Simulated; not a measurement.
**BGeC (quartet): PBE, revPBE, r2SCAN, PBE0, B3LYP, wB97M-V over vertical spin and charge gaps, cc-pVTZ**

How well do these functionals follow the top wave-function level for BGeC (quartet) over vertical spin and charge gaps?

The runs use an electronic-structure code, Gaussian basis; cc-pVTZ, all electrons in the functionals.

The runs, in order: PBE, revPBE, r2SCAN, PBE0, B3LYP, wB97M-V, at charge 0, quartet; charge 0, doublet; charge 0, sextet; charge 1, triplet; charge 1, quintet (not every functional at every point).

3 further runs of the same task are left out: 3 set aside as unsound or not needed.

## 1. The geometry

The geometry is a PBE0/def2-TZVP stationary point (not a proven minimum). No spin-orbit coupling is included. The filled d shell of Ge may be among the frozen orbitals whatever the setting's name suggests; the logs give the count.

3 atoms, charge 0, spin multiplicity 4.

Atoms are counted from 1 here; the program's logs count them from 0.

Bond lengths: C1–B2 1.404 Å, B2–Ge3 2.019 Å. Angles: C1–B2–Ge3 180.0°.

No dispersion term is added; wB97M-V holds VV10 nonlocal correlation. B3LYP takes the VWN-RPA correlation.

The geometry shown and the zero of energy belong to the point charge 0, quartet. The yardstick, UCCSD(T), and other wave-function levels (R restricted, U unrestricted, valence and pair active spaces) come from earlier runs.

## 2. PBE, charge 0, quartet

Input file in.yaml:

```yaml
crystal:
  periodic: [false, false, false]
  atoms:
    - {symbol: C, position_ang: [0.000000, 0.000000, -1.609400]}
    - {symbol: B, position_ang: [0.000000, 0.000000, -0.204900]}
    - {symbol: Ge, position_ang: [0.000000, 0.000000, 1.814300]}
basis:
  gaussian: {orbitals: cc-pVTZ}
magnetization: {spin_polarized: true, initial_magnetization: 3}
hamiltonian: {xc: {name: PBE}}
output: {orbitals: {seedname: orbitals}}
```

Launch:

```
> dft run in.yaml --threads 2 --pin off --events-out ev --progress --plain --max-ram 24576MiB --backend cuda --devices 0, --max-vram 18GiB
```

Standard output, cut to the lines that bear on the results:

```text
Functional definition: PBE
  name "PBE"
  cite "Perdew, Burke & Ernzerhof, Phys. Rev. Lett. 77, 3865 (1996) doi:10.1103/PhysRevLett.77.3865"
  parent pbe
[...]
733 factors; their error is unknown
[...]
mean field -58214.46652477 eV, -2139.3421856025 hartree, gradient 7.9e-6 eV, S^2 3.784883; 14 other end points of the search recorded, 0 dependent functions left out
reference -58214.46655623 eV, -2139.3421867586 hartree; 23, 20 occupied and 80, 83 virtual orbitals, 733 factors
Total energy: -58214.46655623 eV, -2139.3421867586 hartree
```

Wall time 12 s (1 × H100 (card shared with other runs) with 2 threads of AMD EPYC 7R13, shared host); peak host memory 0.77 GiB.

From the report: ⟨S²⟩ of the determinant 3.785 (pure quartet: 3.75).

## 3. PBE, charge 0, doublet

Changes to in.yaml since step 2:

```diff
@@ -8,3 +8,3 @@
   gaussian: {orbitals: cc-pVTZ}
-magnetization: {spin_polarized: true, initial_magnetization: 3}
+magnetization: {spin_polarized: true, initial_magnetization: 1}
 hamiltonian: {xc: {name: PBE}}
```

Same command.

Standard output, cut to the lines that bear on the results:

```text
Functional definition: PBE
  name "PBE"
  cite "Perdew, Burke & Ernzerhof, Phys. Rev. Lett. 77, 3865 (1996) doi:10.1103/PhysRevLett.77.3865"
  parent pbe
[...]
733 factors; their error is unknown
[...]
mean field -58215.47631816 eV, -2139.3792948253 hartree, gradient 1.0e-5 eV, S^2 1.115172; 13 other end points of the search recorded, 0 dependent functions left out
reference -58215.47634712 eV, -2139.3792958895 hartree; 22, 21 occupied and 81, 82 virtual orbitals, 733 factors
Total energy: -58215.47634712 eV, -2139.3792958895 hartree
```

Wall time 11 s (1 × H100 (card shared with other runs) with 2 threads of AMD EPYC 7R13, shared host); peak host memory 0.78 GiB.

From the report: ⟨S²⟩ of the determinant 1.115 (pure doublet: 0.75).

From charge 0, quartet: -97.4 kJ/mol.

## 4. PBE, charge 0, sextet

Changes to in.yaml since step 3:

```diff
@@ -8,3 +8,3 @@
   gaussian: {orbitals: cc-pVTZ}
-magnetization: {spin_polarized: true, initial_magnetization: 1}
+magnetization: {spin_polarized: true, initial_magnetization: 5}
 hamiltonian: {xc: {name: PBE}}
```

Same command.

Standard output, cut to the lines that bear on the results:

```text
Functional definition: PBE
  name "PBE"
  cite "Perdew, Burke & Ernzerhof, Phys. Rev. Lett. 77, 3865 (1996) doi:10.1103/PhysRevLett.77.3865"
  parent pbe
[...]
733 factors; their error is unknown
[...]
mean field -58213.07305412 eV, -2139.2909765008 hartree, gradient 2.9e-5 eV, S^2 8.754415; 7 other end points of the search recorded, 0 dependent functions left out
reference -58213.07308873 eV, -2139.2909777728 hartree; 24, 19 occupied and 79, 84 virtual orbitals, 733 factors
Total energy: -58213.07308873 eV, -2139.2909777728 hartree
```

Wall time 8.5 s (1 × H100 (card shared with other runs) with 2 threads of AMD EPYC 7R13, shared host); peak host memory 0.78 GiB.

From the report: ⟨S²⟩ of the determinant 8.754 (pure sextet: 8.75).

From charge 0, quartet: +134.4 kJ/mol.

## 5. PBE, charge 1, triplet

Changes to in.yaml since step 4:

```diff
@@ -8,3 +8,4 @@
   gaussian: {orbitals: cc-pVTZ}
-magnetization: {spin_polarized: true, initial_magnetization: 5}
+total_charge: 1
+magnetization: {spin_polarized: true, initial_magnetization: 2}
 hamiltonian: {xc: {name: PBE}}
```

The command is unchanged.

Standard output, cut to the lines that bear on the results:

```text
Functional definition: PBE
  name "PBE"
  cite "Perdew, Burke & Ernzerhof, Phys. Rev. Lett. 77, 3865 (1996) doi:10.1103/PhysRevLett.77.3865"
  parent pbe
[...]
733 factors; their error is unknown
[...]
mean field -58206.69284597 eV, -2139.0565081761 hartree, gradient 2.7e-5 eV, S^2 2.120967; 12 other end points of the search recorded, 0 dependent functions left out
reference -58206.69287950 eV, -2139.0565094083 hartree; 22, 20 occupied and 81, 83 virtual orbitals, 733 factors
Total energy: -58206.69287950 eV, -2139.0565094083 hartree
```

Run time: 17 s. Hardware: 1 × H100 (card shared with other runs) with 2 threads of AMD EPYC 7R13, shared host; peak host memory 0.76 GiB.

From the report: ⟨S²⟩ of the determinant 2.121 (pure triplet: 2.00).

From charge 0, quartet: +750.0 kJ/mol.

## 6. PBE, charge 1, quintet

Changes to in.yaml since step 5:

```diff
@@ -9,3 +9,3 @@
 total_charge: 1
-magnetization: {spin_polarized: true, initial_magnetization: 2}
+magnetization: {spin_polarized: true, initial_magnetization: 4}
 hamiltonian: {xc: {name: PBE}}
```

Same command.

Standard output, cut to the lines that bear on the results:

```text
Functional definition: PBE
  name "PBE"
  cite "Perdew, Burke & Ernzerhof, Phys. Rev. Lett. 77, 3865 (1996) doi:10.1103/PhysRevLett.77.3865"
  parent pbe
[...]
733 factors; their error is unknown
[...]
mean field -58205.33151686 eV, -2139.0064802540 hartree, gradient 1.5e-5 eV, S^2 6.004038; 11 other end points of the search recorded, 0 dependent functions left out
reference -58205.33155301 eV, -2139.0064815825 hartree; 23, 19 occupied and 80, 84 virtual orbitals, 733 factors
Total energy: -58205.33155301 eV, -2139.0064815825 hartree
```

Run time: 18 s. Hardware: 1 × H100 (card shared with other runs) with 2 threads of AMD EPYC 7R13, shared host; peak host memory 0.77 GiB.

From the report: ⟨S²⟩ of the determinant 6.004 (pure quintet: 6.00).

From charge 0, quartet: +881.4 kJ/mol.

## 7. revPBE, charge 0, quartet

Changes to in.yaml since step 6:

```diff
@@ -8,5 +8,3 @@
   gaussian: {orbitals: cc-pVTZ}
-total_charge: 1
-magnetization: {spin_polarized: true, initial_magnetization: 4}
-hamiltonian: {xc: {name: PBE}}
-output: {orbitals: {seedname: orbitals}}
+magnetization: {spin_polarized: true, initial_magnetization: 3}
+hamiltonian: {xc: {name: revPBE}}
```

Same command.

Standard output, cut to the lines that bear on the results:

```text
Functional definition: revPBE
  name "revPBE"
  cite "Zhang & Yang, Phys. Rev. Lett. 80, 890 (1998) doi:10.1103/PhysRevLett.80.890"
  cite "Perdew, Burke & Ernzerhof, Phys. Rev. Lett. 77, 3865 (1996) doi:10.1103/PhysRevLett.77.3865"
[...]
733 factors; their error is unknown
[...]
mean field -58220.85599174 eV, -2139.5769941827 hartree, gradient 8.7e-6 eV, S^2 3.787326; 14 other end points of the search recorded, 0 dependent functions left out
reference -58220.85603099 eV, -2139.5769956253 hartree; 23, 20 occupied and 80, 83 virtual orbitals, 733 factors
Total energy: -58220.85603099 eV, -2139.5769956253 hartree
```

It took 21 s on 1 × H100 (card shared with other runs) with 2 threads of AMD EPYC 7R13, shared host; peak host memory 0.77 GiB.

From the report: ⟨S²⟩ of the determinant 3.787 (pure quartet: 3.75).

## 8. revPBE, charge 0, sextet

Changes to in.yaml since step 7:

```diff
@@ -8,3 +8,3 @@
   gaussian: {orbitals: cc-pVTZ}
-magnetization: {spin_polarized: true, initial_magnetization: 3}
+magnetization: {spin_polarized: true, initial_magnetization: 5}
 hamiltonian: {xc: {name: revPBE}}
```

Same command.

Standard output, cut to the lines that bear on the results:

```text
Functional definition: revPBE
  name "revPBE"
  cite "Zhang & Yang, Phys. Rev. Lett. 80, 890 (1998) doi:10.1103/PhysRevLett.80.890"
  cite "Perdew, Burke & Ernzerhof, Phys. Rev. Lett. 77, 3865 (1996) doi:10.1103/PhysRevLett.77.3865"
[...]
733 factors; their error is unknown
[...]
mean field -58219.49630283 eV, -2139.5270265370 hartree, gradient 1.9e-5 eV, S^2 8.755016; 8 other end points of the search recorded, 0 dependent functions left out
reference -58219.49634580 eV, -2139.5270281162 hartree; 24, 19 occupied and 79, 84 virtual orbitals, 733 factors
Total energy: -58219.49634580 eV, -2139.5270281162 hartree
```

It took 13 s on 1 × H100 (card shared with other runs) with 2 threads of AMD EPYC 7R13, shared host; peak host memory 0.77 GiB.

From the report: ⟨S²⟩ of the determinant 8.755 (pure sextet: 8.75).

From charge 0, quartet: +131.2 kJ/mol.

## 9. r2SCAN, charge 0, quartet

Changes to in.yaml since step 8:

```diff
@@ -8,3 +8,4 @@
   gaussian: {orbitals: cc-pVTZ}
-magnetization: {spin_polarized: true, initial_magnetization: 5}
-hamiltonian: {xc: {name: revPBE}}
+magnetization: {spin_polarized: true, initial_magnetization: 3}
+hamiltonian: {xc: {name: r2SCAN}}
+output: {forces: true}
```

Launched as before.

Standard output:

```text
Functional definition: r2SCAN
  name "r2SCAN"
  cite "Furness, Kaplan, Ning, Perdew & Sun, J. Phys. Chem. Lett. 11, 8208 (2020) doi:10.1021/acs.jpclett.0c02405"
  cite "Furness, Kaplan, Ning, Perdew & Sun, J. Phys. Chem. Lett. 11, 9248 (2020) doi:10.1021/acs.jpclett.0c03077"
  parent r2scan
  parameter k0 = 0.174
  parameter k1 = 0.065
  parameter a1 = 4.9479
  exchange = r2scan_x(k0 = k0, k1 = k1, a1 = a1)
  correlation = r2scan_c
733 factors; their error is unknown
mean field evaluation 1: about -58210.4293 eV, gradient 4.2e1 eV
mean field evaluation 2: about -58049.5106 eV, gradient 1.1e2 eV
mean field evaluation 4: about -58221.4742 eV, gradient 1.8e1 eV
mean field evaluation 8: about -58223.8345 eV, gradient 3.2e-1 eV
mean field evaluation 16: about -58224.1663 eV, gradient 1.4e-2 eV
mean field evaluation 32: about -58223.8276 eV, gradient 9.6e-4 eV
mean field evaluation 64: about -58223.9851 eV, gradient 3.5e0 eV
mean field evaluation 96: about -58223.8276 eV, gradient 1.5e-5 eV
mean field evaluation 128: about -58222.2529 eV, gradient 1.3e1 eV
mean field -58224.16121658 eV, -2139.6984589555 hartree, gradient 2.6e-5 eV, S^2 3.892385; 10 other end points of the search recorded, 0 dependent functions left out
the calculation of the forces begins
reference -58224.16122804 eV, -2139.6984593764 hartree; 23, 20 occupied and 80, 83 virtual orbitals, 733 factors
Total energy: -58224.16122804 eV, -2139.6984593764 hartree
Atom 0 at     0.000000     0.000000    -1.609400 Å, force    -0.000000    -0.000000    -0.509733 eV/Å
Atom 1 at     0.000000     0.000000    -0.204900 Å, force     0.000000     0.000000     0.674575 eV/Å
Atom 2 at     0.000000     0.000000     1.814300 Å, force    -0.000000    -0.000000    -0.164842 eV/Å
Dipole moment:    -0.000000    -0.000000     0.105094 e Å
```

It took 16 s on 1 × H100 (card shared with other runs) with 2 threads of AMD EPYC 7R13, shared host; peak host memory 0.79 GiB.

From the report: ⟨S²⟩ of the determinant 3.892 (pure quartet: 3.75).

## 10. r2SCAN, charge 0, doublet

Changes to in.yaml since step 9:

```diff
@@ -8,4 +8,3 @@
   gaussian: {orbitals: cc-pVTZ}
-magnetization: {spin_polarized: true, initial_magnetization: 3}
+magnetization: {spin_polarized: true, initial_magnetization: 1}
 hamiltonian: {xc: {name: r2SCAN}}
-output: {forces: true}
```

Launched as before.

Standard output, cut to the lines that bear on the results:

```text
Functional definition: r2SCAN
  name "r2SCAN"
  cite "Furness, Kaplan, Ning, Perdew & Sun, J. Phys. Chem. Lett. 11, 8208 (2020) doi:10.1021/acs.jpclett.0c02405"
  cite "Furness, Kaplan, Ning, Perdew & Sun, J. Phys. Chem. Lett. 11, 9248 (2020) doi:10.1021/acs.jpclett.0c03077"
  parent r2scan
[...]
733 factors; their error is unknown
[...]
mean field -58225.00012159 eV, -2139.7292881458 hartree, gradient 3.8e-5 eV, S^2 1.528264; 10 other end points of the search recorded, 0 dependent functions left out
reference -58225.00013307 eV, -2139.7292885679 hartree; 22, 21 occupied and 81, 82 virtual orbitals, 733 factors
Total energy: -58225.00013307 eV, -2139.7292885679 hartree
```

Run time: 11 s. Hardware: 1 × H100 (card shared with other runs) with 2 threads of AMD EPYC 7R13, shared host; peak host memory 0.8 GiB.

From the report: ⟨S²⟩ of the determinant 1.528 (pure doublet: 0.75). The determinant is far from a pure spin state, so its energy mixes those of several spin states (harmless only where they are near-degenerate, as at dissociation).

From charge 0, quartet: -80.9 kJ/mol.

## 11. r2SCAN, charge 0, sextet

Changes to in.yaml since step 10:

```diff
@@ -8,3 +8,3 @@
   gaussian: {orbitals: cc-pVTZ}
-magnetization: {spin_polarized: true, initial_magnetization: 1}
+magnetization: {spin_polarized: true, initial_magnetization: 5}
 hamiltonian: {xc: {name: r2SCAN}}
```

The command is unchanged.

Standard output, cut to the lines that bear on the results:

```text
Functional definition: r2SCAN
  name "r2SCAN"
  cite "Furness, Kaplan, Ning, Perdew & Sun, J. Phys. Chem. Lett. 11, 8208 (2020) doi:10.1021/acs.jpclett.0c02405"
  cite "Furness, Kaplan, Ning, Perdew & Sun, J. Phys. Chem. Lett. 11, 9248 (2020) doi:10.1021/acs.jpclett.0c03077"
  parent r2scan
[...]
733 factors; their error is unknown
[...]
mean field -58222.82617287 eV, -2139.6493970039 hartree, gradient 9.1e-6 eV, S^2 8.760280; 7 other end points of the search recorded, 0 dependent functions left out
reference -58222.82618480 eV, -2139.6493974424 hartree; 24, 19 occupied and 79, 84 virtual orbitals, 733 factors
Total energy: -58222.82618480 eV, -2139.6493974424 hartree
```

Run time: 16 s. Hardware: 1 × H100 (card shared with other runs) with 2 threads of AMD EPYC 7R13, shared host; peak host memory 0.8 GiB.

From the report: ⟨S²⟩ of the determinant 8.760 (pure sextet: 8.75).

From charge 0, quartet: +128.8 kJ/mol.

## 12. r2SCAN, charge 1, triplet

Changes to in.yaml since step 11:

```diff
@@ -8,3 +8,4 @@
   gaussian: {orbitals: cc-pVTZ}
-magnetization: {spin_polarized: true, initial_magnetization: 5}
+total_charge: 1
+magnetization: {spin_polarized: true, initial_magnetization: 2}
 hamiltonian: {xc: {name: r2SCAN}}
```

Same command.

Standard output, cut to the lines that bear on the results:

```text
Functional definition: r2SCAN
  name "r2SCAN"
  cite "Furness, Kaplan, Ning, Perdew & Sun, J. Phys. Chem. Lett. 11, 8208 (2020) doi:10.1021/acs.jpclett.0c02405"
  cite "Furness, Kaplan, Ning, Perdew & Sun, J. Phys. Chem. Lett. 11, 9248 (2020) doi:10.1021/acs.jpclett.0c03077"
  parent r2scan
[...]
733 factors; their error is unknown
[...]
mean field -58216.26051422 eV, -2139.4081134988 hartree, gradient 9.3e-6 eV, S^2 2.312806; 3 other end points of the search recorded, 0 dependent functions left out
reference -58216.26052690 eV, -2139.4081139650 hartree; 22, 20 occupied and 81, 83 virtual orbitals, 733 factors
Total energy: -58216.26052690 eV, -2139.4081139650 hartree
```

It took 8.5 s on 1 × H100 (card shared with other runs) with 2 threads of AMD EPYC 7R13, shared host; peak host memory 0.79 GiB.

From the report: ⟨S²⟩ of the determinant 2.313 (pure triplet: 2.00).

From charge 0, quartet: +762.3 kJ/mol.

(Part 1 of 3 ends here.)
